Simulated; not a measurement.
# NiO2: tests of the settings, part 2 of 2

Aim, for NiO2: test the plane-wave cutoff.

DFT r2SCAN, scalar-relativistic, plane waves, PAW. The steps go on from the part before.

## Step 8: Plane-wave cutoff set to 380 eV

The input, input.yaml:

```yaml
crystal:
  lattice:
    - [2.4377, -1.40705, 0.0]
    - [2.4377, 1.40705, 0.0]
    - [-1.60732, 0.0, 4.52531]
  atoms:
    - { symbol: Ni, position: [0.0, 0.0, 0.0] }
    - { symbol: O, position: [0.738, 0.738, 0.231] }
    - { symbol: O, position: [0.262, 0.262, 0.769] }
basis:
  ecutwfc: 380
kpoints:
  mp_grid: { grid: [12, 12, 6] }
hamiltonian:
  xc: r2scan
scf:
  occupations: { method: gaussian, width: 0.02 }
output:
  forces: true
  stress: true
  eigenvalues: true
```

Started as:

```bash
$ dft run input.yaml --threads 1 --pin off --max-ram 2560MiB --backend cpu --events-out ev --progress --plain --runs-dir out
```

Standard output, cut to the lines that bear on the results:

```text
Warning: basis.ecutwfc = 380 eV is below the records' recommended 500 eV, and the density's cutoff is lower with it unless basis.ecutrho_ratio is high enough to keep the records' density cutoff: compare with a run at a higher cutoff
Warning: RAYON_NUM_THREADS=1 ignored (pool sized by the plan → 1); use --threads N
[...]
Pseudopotentials: kind: paw
Pseudopotential: Ni, paw, valence charge 18, recommended cutoff 500 eV (meta_gga), Ni.paw
Pseudopotential: O, paw, valence charge 6, recommended cutoff 500 eV (meta_gga), O.paw
Functional definition: r2SCAN
[...]
Crystal: 3 atoms, lattice volume = 31.043 Å³
Basis set: ecut = 380 eV, 525 PW (Γ), exchange–correlation on 72×72×128 points (64 copies of the dense FFT grid, shifted against one another)
Bands: 19, of which v1, the nominal top of the filled ones, is band 15 counted from 1 (14 counted from 0)
Symmetry: 4 space group operations
Space group: C2/m (ITA 12), of the structure as read, at distance tolerance 3.1e-5 Å
k-points: 242 of 864
[...]
SCF iter   1: F=—  HF=-6979.461187 eV  |F-HF|=—  |Δ(HF+E_count)|=         —  Δρ=2.67e-2  dr2=1.80e-1  dr2_τ=1.16e-1  ethr=1.77e-3  ⟨swp⟩=5.1  Hψ=19371  notcnv=0
[...]
SCF iter   9: F=-6979.542237 eV  HF=-6979.542237 eV  |F-HF|=1.14e-10  |Δ(HF+E_count)|=   1.39e-8  Δρ=4.33e-6  dr2=2.07e-9  dr2_τ=2.13e-10  ethr=3.33e-10  ⟨swp⟩=3.3  Hψ=18636  notcnv=0
[...]
SCF converged after 9 iterations
Free energy (F): -6979.542237 eV
[...]
E sigma→0 (E₀):  -6979.542237 eV
Fermi energy:    7.308476 eV
[...]
--- Forces (eV/Å), atoms counted from 1 ---
  atom   1  Ni     0.00000000     0.00000000     0.00000000
  atom   2  O      0.23813502     0.00000000    -2.21384300
  atom   3  O     -0.23813502    -0.00000000     2.21384300
[...]
--- Stress (GPa, compression-positive) ---
      -17.169426      -0.000000       2.469589
       -0.000000     -15.859040       0.000000
        2.469619       0.000000     -22.107215
  P = ⅓ Tr σ = -18.3786 GPa (-183.786 kbar)
--- Band table (eV; the first three rows and the last of 242) ---
  k-point 0: bands = ["-100.8781", "-59.7913", "-59.7683", "-59.6581", "-13.0278", "-11.0916", "1.0767", "2.1811", "2.2480", "4.6251", "4.6892", "5.9920", "6.1387", "6.2111", "6.5605", "8.9895", "9.1257", "14.9840", "18.7056"]
[...]
```

Wall time 6.2 s (1 thread of Intel Xeon 6975P-C (Granite Rapids), shared host); peak memory 0.48 GiB.

Result: -2326.5141 eV/atom at zero smearing, pressure -18.38 GPa, largest force 2.227 eV/Å and a gap of 1.15 eV on the mesh. The log warns that the cutoff lies under the recommended one.

## Step 9: Plane-wave cutoff set to 460 eV

Edit input.yaml of step 8 so:

```diff
@@ -10,3 +10,3 @@
 basis:
-  ecutwfc: 380
+  ecutwfc: 460
 kpoints:
```

Started as:

```bash
$ dft run input.yaml --threads 1 --pin off --max-ram 2560MiB --backend cpu --events-out ev --progress --plain --runs-dir out
```

Standard output, cut to the lines that bear on the results:

```text
Warning: basis.ecutwfc = 460 eV is below the records' recommended 500 eV, and the density's cutoff is lower with it unless basis.ecutrho_ratio is high enough to keep the records' density cutoff: compare with a run at a higher cutoff
Warning: RAYON_NUM_THREADS=1 ignored (pool sized by the plan → 1); use --threads N
[...]
Pseudopotentials: kind: paw
Pseudopotential: Ni, paw, valence charge 18, recommended cutoff 500 eV (meta_gga), Ni.paw
Pseudopotential: O, paw, valence charge 6, recommended cutoff 500 eV (meta_gga), O.paw
Functional definition: r2SCAN
[...]
Crystal: 3 atoms, lattice volume = 31.043 Å³
Basis set: ecut = 460 eV, 681 PW (Γ), exchange–correlation on 80×80×144 points (64 copies of the dense FFT grid, shifted against one another)
Bands: 19, of which v1, the nominal top of the filled ones, is band 15 counted from 1 (14 counted from 0)
Symmetry: 4 space group operations
Space group: C2/m (ITA 12), of the structure as read, at distance tolerance 3.1e-5 Å
k-points: 242 of 864
[...]
SCF iter   1: F=—  HF=-6979.521588 eV  |F-HF|=—  |Δ(HF+E_count)|=         —  Δρ=2.69e-2  dr2=1.84e-1  dr2_τ=1.14e-1  ethr=1.77e-3  ⟨swp⟩=5.2  Hψ=19665  notcnv=0
[...]
SCF iter   9: F=-6979.602211 eV  HF=-6979.602211 eV  |F-HF|=1.48e-8  |Δ(HF+E_count)|=   2.09e-8  Δρ=8.65e-6  dr2=2.36e-8  dr2_τ=5.10e-10  ethr=3.33e-10  ⟨swp⟩=5.1  Hψ=18618  notcnv=0
[...]
SCF converged after 9 iterations
Free energy (F): -6979.602211 eV
[...]
E sigma→0 (E₀):  -6979.602211 eV
Fermi energy:    7.309408 eV
[...]
--- Forces (eV/Å), atoms counted from 1 ---
  atom   1  Ni     0.00000000     0.00000000     0.00000000
  atom   2  O      0.24043845     0.00000000    -2.21306296
  atom   3  O     -0.24043845    -0.00000000     2.21306296
[...]
--- Stress (GPa, compression-positive) ---
      -17.222589      -0.000000       2.494960
       -0.000000     -15.873916       0.000000
        2.494979       0.000000     -22.112215
  P = ⅓ Tr σ = -18.4029 GPa (-184.029 kbar)
--- Band table (eV; the first three rows and the last of 242) ---
  k-point 0: bands = ["-100.8755", "-59.7900", "-59.7670", "-59.6571", "-13.0210", "-11.0841", "1.0780", "2.1833", "2.2505", "4.6269", "4.6909", "5.9933", "6.1378", "6.2100", "6.5598", "8.9922", "9.1277", "14.9914", "18.7030"]
[...]
```

It took 7.3 s on 1 thread of Intel Xeon 6975P-C (Granite Rapids), shared host; peak memory 0.53 GiB.

This run gives -2326.5341 eV/atom at zero smearing, pressure -18.40 GPa, largest force 2.226 eV/Å and a gap of 1.15 eV on the mesh. The log warns that the cutoff lies under the recommended one.

## Step 10: Plane-wave cutoff set to 520 eV

Edit input.yaml of step 9 so:

```diff
@@ -10,3 +10,3 @@
 basis:
-  ecutwfc: 460
+  ecutwfc: 520
 kpoints:
@@ -21 +21,5 @@
   eigenvalues: true
+  write_density: true
+  write_potential: true
+  elf: true
+  volumetric_format: npy
```

Started as:

```bash
$ dft run input.yaml --threads 1 --pin off --max-ram 2560MiB --backend cpu --events-out ev --progress --plain --runs-dir out
```

Standard output, cut to the lines that bear on the results:

```text
[...]
SCF converged after 9 iterations
Free energy (F): -6979.608470 eV
[...]
E sigma→0 (E₀):  -6979.608470 eV
Fermi energy:    7.307697 eV
[...]
--- Forces (eV/Å), atoms counted from 1 ---
  atom   1  Ni     0.00000000     0.00000000     0.00000000
  atom   2  O      0.24038149     0.00000000    -2.21300842
  atom   3  O     -0.24038149    -0.00000000     2.21300842
[...]
--- Stress (GPa, compression-positive) ---
      -17.237201      -0.000000       2.494114
       -0.000000     -15.890098       0.000000
        2.494132       0.000000     -22.120636
  P = ⅓ Tr σ = -18.4160 GPa (-184.160 kbar)
--- Band table (eV; the first three rows and the last of 242) ---
  k-point 0: bands = ["-100.8776", "-59.7920", "-59.7691", "-59.6591", "-13.0219", "-11.0854", "1.0772", "2.1823", "2.2495", "4.6255", "4.6895", "5.9917", "6.1365", "6.2088", "6.5585", "8.9904", "9.1259", "14.9907", "18.7008"]
[...]
```

Run time: 11 s. Hardware: 1 thread of Intel Xeon 6975P-C (Granite Rapids), shared host; peak memory 0.57 GiB.

The maps below are laid out on this run's own conventional cell (a, b, c = 4.875, 2.814, 4.802 Å).

Density in a lattice plane of the grid's cell (edges 4.88 and 4.80 Å, at 0.000 of the third edge), which holds Ni and O.

Ten even steps from '0' (0.01 e/Å³) to '9' (60.31 e/Å³):
```
631000000000000000000025
100000000000000000000012
000000000000000000000000
000000110000000000000000
000001110000000000000000
000000000000000000000000
000000000000000000000000
000000000000000000000000
000000000000000000000000
000000000000000000000000
000000000000000000000000
000000000000000000000000
000000000000000000000000
000000000000000000000000
000000000000000001110000
000000000000000001100000
000000000000000000000000
121000000000000000000000
652000000000000000000013
962000000000000000000026
```
Columns run along the first of these edges and rows up along the second, over one cell in 24 and 20 even steps from the bottom left corner. Atoms in the plane (fractional): Ni at (0.00, 0.00), O at (0.74, 0.23), O at (0.26, 0.77).

ELF in the same plane.

Ten even steps from '0' (0.00) to '9' (0.88):
```
653123566642100111113456
421257888874200000012345
212688777885200000011233
115897447886200000001122
137986558884100000000011
158998889863000000000000
158999999741000000000000
147899987410000000000000
014677642100000000000000
000122100000000000122100
000000000000000124677641
100000000000001478999874
100000000000014799999985
100000000000036898889985
111000000000148885568973
122110000000268874479851
233211000000258877788621
454321000000247888875212
665431111100124666532135
875321223221112232212357
```
Columns run along the first of these edges and rows up along the second, over one cell in 24 and 20 even steps from the bottom left corner. Atoms in the plane (fractional): Ni at (0.00, 0.00), O at (0.74, 0.23), O at (0.26, 0.77).

Both are smooth fields of the valence electrons: close to the nuclei they are not physical.

Outside the cores ELF peaks at 0.88 beside O, off the lines to its neighbours, 0.5 Å from O; 0.84 in the shell around O, 0.6 Å from O.

Result: -2326.5362 eV/atom at zero smearing, pressure -18.42 GPa, largest force 2.226 eV/Å and a gap of 1.15 eV on the mesh.

## Step 11: Plane-wave cutoff: 600 eV

Edit input.yaml of step 10 so:

```diff
@@ -10,3 +10,3 @@
 basis:
-  ecutwfc: 520
+  ecutwfc: 600
 kpoints:
@@ -21,5 +21 @@
   eigenvalues: true
-  write_density: true
-  write_potential: true
-  elf: true
-  volumetric_format: npy
```

Started as:

```bash
$ dft run input.yaml --threads 1 --pin off --max-ram 2560MiB --backend cpu --events-out ev --progress --plain --runs-dir out
```

Standard output, cut to the lines that bear on the results:

```text
Warning: RAYON_NUM_THREADS=1 ignored (pool sized by the plan → 1); use --threads N
[...]
Pseudopotentials: kind: paw
Pseudopotential: Ni, paw, valence charge 18, recommended cutoff 500 eV (meta_gga), Ni.paw
Pseudopotential: O, paw, valence charge 6, recommended cutoff 500 eV (meta_gga), O.paw
Functional definition: r2SCAN
[...]
Crystal: 3 atoms, lattice volume = 31.043 Å³
Basis set: ecut = 600 eV, 1057 PW (Γ), exchange–correlation on 96×96×160 points (64 copies of the dense FFT grid, shifted against one another)
Bands: 19, of which v1, the nominal top of the filled ones, is band 15 counted from 1 (14 counted from 0)
Symmetry: 4 space group operations
Space group: C2/m (ITA 12), of the structure as read, at distance tolerance 3.1e-5 Å
k-points: 242 of 864
[...]
SCF iter   1: F=—  HF=-6979.533644 eV  |F-HF|=—  |Δ(HF+E_count)|=         —  Δρ=2.68e-2  dr2=1.82e-1  dr2_τ=1.13e-1  ethr=1.77e-3  ⟨swp⟩=5.3  Hψ=20858  notcnv=0
[...]
SCF iter   9: F=-6979.615124 eV  HF=-6979.615124 eV  |F-HF|=3.56e-9  |Δ(HF+E_count)|=   5.85e-9  Δρ=5.57e-6  dr2=8.15e-9  dr2_τ=2.66e-10  ethr=3.33e-10  ⟨swp⟩=5.3  Hψ=20319  notcnv=0
[...]
SCF converged after 9 iterations
Free energy (F): -6979.615124 eV
[...]
E sigma→0 (E₀):  -6979.615124 eV
Fermi energy:    7.306656 eV
[...]
--- Forces (eV/Å), atoms counted from 1 ---
  atom   1  Ni     0.00000000     0.00000000     0.00000000
  atom   2  O      0.24049623     0.00000000    -2.21453256
  atom   3  O     -0.24049623    -0.00000000     2.21453256
[...]
--- Stress (GPa, compression-positive) ---
      -17.261821      -0.000000       2.494257
       -0.000000     -15.914785       0.000000
        2.494275       0.000000     -22.142343
  P = ⅓ Tr σ = -18.4396 GPa (-184.396 kbar)
--- Band table (eV; the first three rows and the last of 242) ---
  k-point 0: bands = ["-100.8788", "-59.7932", "-59.7703", "-59.6604", "-13.0222", "-11.0859", "1.0766", "2.1817", "2.2489", "4.6245", "4.6885", "5.9906", "6.1354", "6.2077", "6.5575", "8.9891", "9.1245", "14.9901", "18.6994"]
[...]
```

Run time: 10 s. Hardware: 1 thread of Intel Xeon 6975P-C (Granite Rapids), shared host; peak memory 0.63 GiB.

Result: -2326.5384 eV/atom at zero smearing, pressure -18.44 GPa, largest force 2.228 eV/Å and a gap of 1.15 eV on the mesh.

## Step 12: Plane-wave cutoff: 700 eV

Edit input.yaml of step 11 so:

```diff
@@ -10,3 +10,3 @@
 basis:
-  ecutwfc: 600
+  ecutwfc: 700
 kpoints:
```

Started as:

```bash
$ dft run input.yaml --threads 1 --pin off --max-ram 2560MiB --backend cpu --events-out ev --progress --plain --runs-dir out
```

Standard output, cut to the lines that bear on the results:

```text
Warning: RAYON_NUM_THREADS=1 ignored (pool sized by the plan → 1); use --threads N
[...]
Pseudopotentials: kind: paw
Pseudopotential: Ni, paw, valence charge 18, recommended cutoff 500 eV (meta_gga), Ni.paw
Pseudopotential: O, paw, valence charge 6, recommended cutoff 500 eV (meta_gga), O.paw
Functional definition: r2SCAN
[...]
Crystal: 3 atoms, lattice volume = 31.043 Å³
Basis set: ecut = 700 eV, 1287 PW (Γ), exchange–correlation on 100×100×180 points (64 copies of the dense FFT grid, shifted against one another)
Bands: 19, of which v1, the nominal top of the filled ones, is band 15 counted from 1 (14 counted from 0)
Symmetry: 4 space group operations
Space group: C2/m (ITA 12), of the structure as read, at distance tolerance 3.1e-5 Å
k-points: 242 of 864
[...]
SCF iter   1: F=—  HF=-6979.536715 eV  |F-HF|=—  |Δ(HF+E_count)|=         —  Δρ=2.67e-2  dr2=1.80e-1  dr2_τ=1.13e-1  ethr=1.77e-3  ⟨swp⟩=5.6  Hψ=22624  notcnv=0
[...]
SCF iter   9: F=-6979.618327 eV  HF=-6979.618327 eV  |F-HF|=7.28e-11  |Δ(HF+E_count)|=   1.36e-7  Δρ=6.80e-6  dr2=4.72e-9  dr2_τ=7.46e-10  ethr=3.33e-10  ⟨swp⟩=4.3  Hψ=24291  notcnv=0
[...]
SCF converged after 9 iterations
Free energy (F): -6979.618327 eV
[...]
E sigma→0 (E₀):  -6979.618327 eV
Fermi energy:    7.306249 eV
[...]
--- Forces (eV/Å), atoms counted from 1 ---
  atom   1  Ni    -0.00000000     0.00000000     0.00000000
  atom   2  O      0.24040845     0.00000000    -2.21538323
  atom   3  O     -0.24040845    -0.00000000     2.21538323
[...]
--- Stress (GPa, compression-positive) ---
      -17.278885      -0.000000       2.493799
       -0.000000     -15.932951       0.000000
        2.493828       0.000000     -22.158456
  P = ⅓ Tr σ = -18.4568 GPa (-184.568 kbar)
--- Band table (eV; the first three rows and the last of 242) ---
  k-point 0: bands = ["-100.8792", "-59.7936", "-59.7707", "-59.6608", "-13.0221", "-11.0859", "1.0765", "2.1816", "2.2487", "4.6241", "4.6881", "5.9902", "6.1352", "6.2075", "6.5572", "8.9887", "9.1242", "14.9897", "18.6986"]
[...]
```

Wall time 13 s (1 thread of Intel Xeon 6975P-C (Granite Rapids), shared host); peak memory 0.68 GiB.

Read-out: -2326.5394 eV/atom at zero smearing, pressure -18.46 GPa, largest force 2.228 eV/Å and a gap of 1.15 eV on the mesh.

## Step 13: Plane-wave cutoff: 850 eV

Edit input.yaml of step 12 so:

```diff
@@ -10,3 +10,3 @@
 basis:
-  ecutwfc: 700
+  ecutwfc: 850
 kpoints:
```

Started as:

```bash
$ dft run input.yaml --threads 1 --pin off --max-ram 2560MiB --backend cpu --events-out ev --progress --plain --runs-dir out
```

Standard output, cut to the lines that bear on the results:

```text
Warning: RAYON_NUM_THREADS=1 ignored (pool sized by the plan → 1); use --threads N
[...]
Pseudopotentials: kind: paw
Pseudopotential: Ni, paw, valence charge 18, recommended cutoff 500 eV (meta_gga), Ni.paw
Pseudopotential: O, paw, valence charge 6, recommended cutoff 500 eV (meta_gga), O.paw
Functional definition: r2SCAN
[...]
Crystal: 3 atoms, lattice volume = 31.043 Å³
Basis set: ecut = 850 eV, 1761 PW (Γ), exchange–correlation on 108×108×192 points (64 copies of the dense FFT grid, shifted against one another)
Bands: 19, of which v1, the nominal top of the filled ones, is band 15 counted from 1 (14 counted from 0)
Symmetry: 4 space group operations
Space group: C2/m (ITA 12), of the structure as read, at distance tolerance 3.1e-5 Å
k-points: 242 of 864
[...]
SCF iter   1: F=—  HF=-6979.537947 eV  |F-HF|=—  |Δ(HF+E_count)|=         —  Δρ=2.68e-2  dr2=1.82e-1  dr2_τ=1.13e-1  ethr=1.77e-3  ⟨swp⟩=5.4  Hψ=20157  notcnv=0
[...]
SCF iter   9: F=-6979.619827 eV  HF=-6979.619827 eV  |F-HF|=5.24e-9  |Δ(HF+E_count)|=   2.36e-8  Δρ=6.08e-6  dr2=1.04e-8  dr2_τ=3.80e-10  ethr=3.33e-10  ⟨swp⟩=5.1  Hψ=18519  notcnv=0
[...]
SCF converged after 9 iterations
Free energy (F): -6979.619827 eV
[...]
E sigma→0 (E₀):  -6979.619827 eV
Fermi energy:    7.306168 eV
[...]
--- Forces (eV/Å), atoms counted from 1 ---
  atom   1  Ni    -0.00000000     0.00000000     0.00000000
  atom   2  O      0.24038648     0.00000000    -2.21532797
  atom   3  O     -0.24038648    -0.00000000     2.21532797
[...]
--- Stress (GPa, compression-positive) ---
      -17.278938      -0.000000       2.493397
       -0.000000     -15.933252       0.000000
        2.493415       0.000000     -22.158380
  P = ⅓ Tr σ = -18.4569 GPa (-184.569 kbar)
--- Band table (eV; the first three rows and the last of 242) ---
  k-point 0: bands = ["-100.8795", "-59.7938", "-59.7708", "-59.6610", "-13.0225", "-11.0865", "1.0764", "2.1815", "2.2487", "4.6240", "4.6880", "5.9901", "6.1352", "6.2074", "6.5572", "8.9887", "9.1241", "14.9896", "18.6983"]
[...]
```

Wall time 17 s (1 thread of Intel Xeon 6975P-C (Granite Rapids), shared host); peak memory 0.78 GiB.

Read-out: -2326.5399 eV/atom at zero smearing, pressure -18.46 GPa, largest force 2.228 eV/Å and a gap of 1.15 eV on the mesh.

## Step 14: What the plane-wave cutoff changes

ΔE: energy per atom at zero smearing, less that of the run at 850 eV. Pressure is positive in compression and holds a correction for the finite cutoff (Pulay stress).

| cutoff (eV) | ΔE (meV/atom) | pressure (GPa) | largest change of a force component (eV/Å) | gap on the mesh (eV) | plane waves at Γ | SCF cycles | CPU time |
| --- | --- | --- | --- | --- | --- | --- | --- |
| 150 | 44971 | 110.68 | 8.494 | none | 129 | 11 | 2.9 s |
| 200 | 8746 | 12.65 | 3.151 | 1.049 | 219 | 9 | 3.2 s |
| 250 | 1899 | -27.62 | 0.611 | 1.063 | 275 | 9 | 3.4 s |
| 300 | 388 | -20.23 | 0.114 | 1.090 | 349 | 9 | 4.6 s |
| 350 | 70.3 | -18.56 | 0.010 | 1.145 | 489 | 9 | 5.6 s |
| 380 | 25.9 | -18.38 | 0.002 | 1.148 | 525 | 9 | 6.2 s |
| 460 | 5.87 | -18.40 | 0.002 | 1.147 | 681 | 9 | 7.3 s |
| 500 | 4.42 | -18.41 | 0.002 | 1.147 | 791 | 9 | 10 s |
| 520 | 3.79 | -18.42 | 0.002 | 1.147 | 821 | 9 | 11 s |
| 600 | 1.57 | -18.44 | 0.001 | 1.147 | 1057 | 9 | 10 s |
| 700 | 0.50 | -18.46 | 0.000 | 1.147 | 1287 | 9 | 13 s |
| 850 | 0.00 | -18.46 | 0.000 | 1.147 | 1761 | 9 | 17 s |

The times were taken beside other jobs on the same host; read them as orders of magnitude.

## Step 15: Outcome

The summary covers parts 1 to 2.

| quantity | value |
| --- | --- |
| plane-wave cutoff: within 10 and 1 meV/atom of 850 eV from | 460 eV; 700 eV |

In words: For the plane-wave cutoff, the energy stays within 1 meV/atom of the reference from 700 eV on, at about 0.79 of the reference's time. The reference is only the best run made, not a proven limit. Total energies converge more slowly with the cutoff than differences between like structures do. Forces stay within 0.01 eV/Å of the reference from 380 eV on. The listed cell is far from this method's equilibrium (-18.4 GPa, forces up to 2.23 eV/Å), so its values are not those of the relaxed crystal. The final runs have no spin polarisation, so a magnetic state may lie lower.
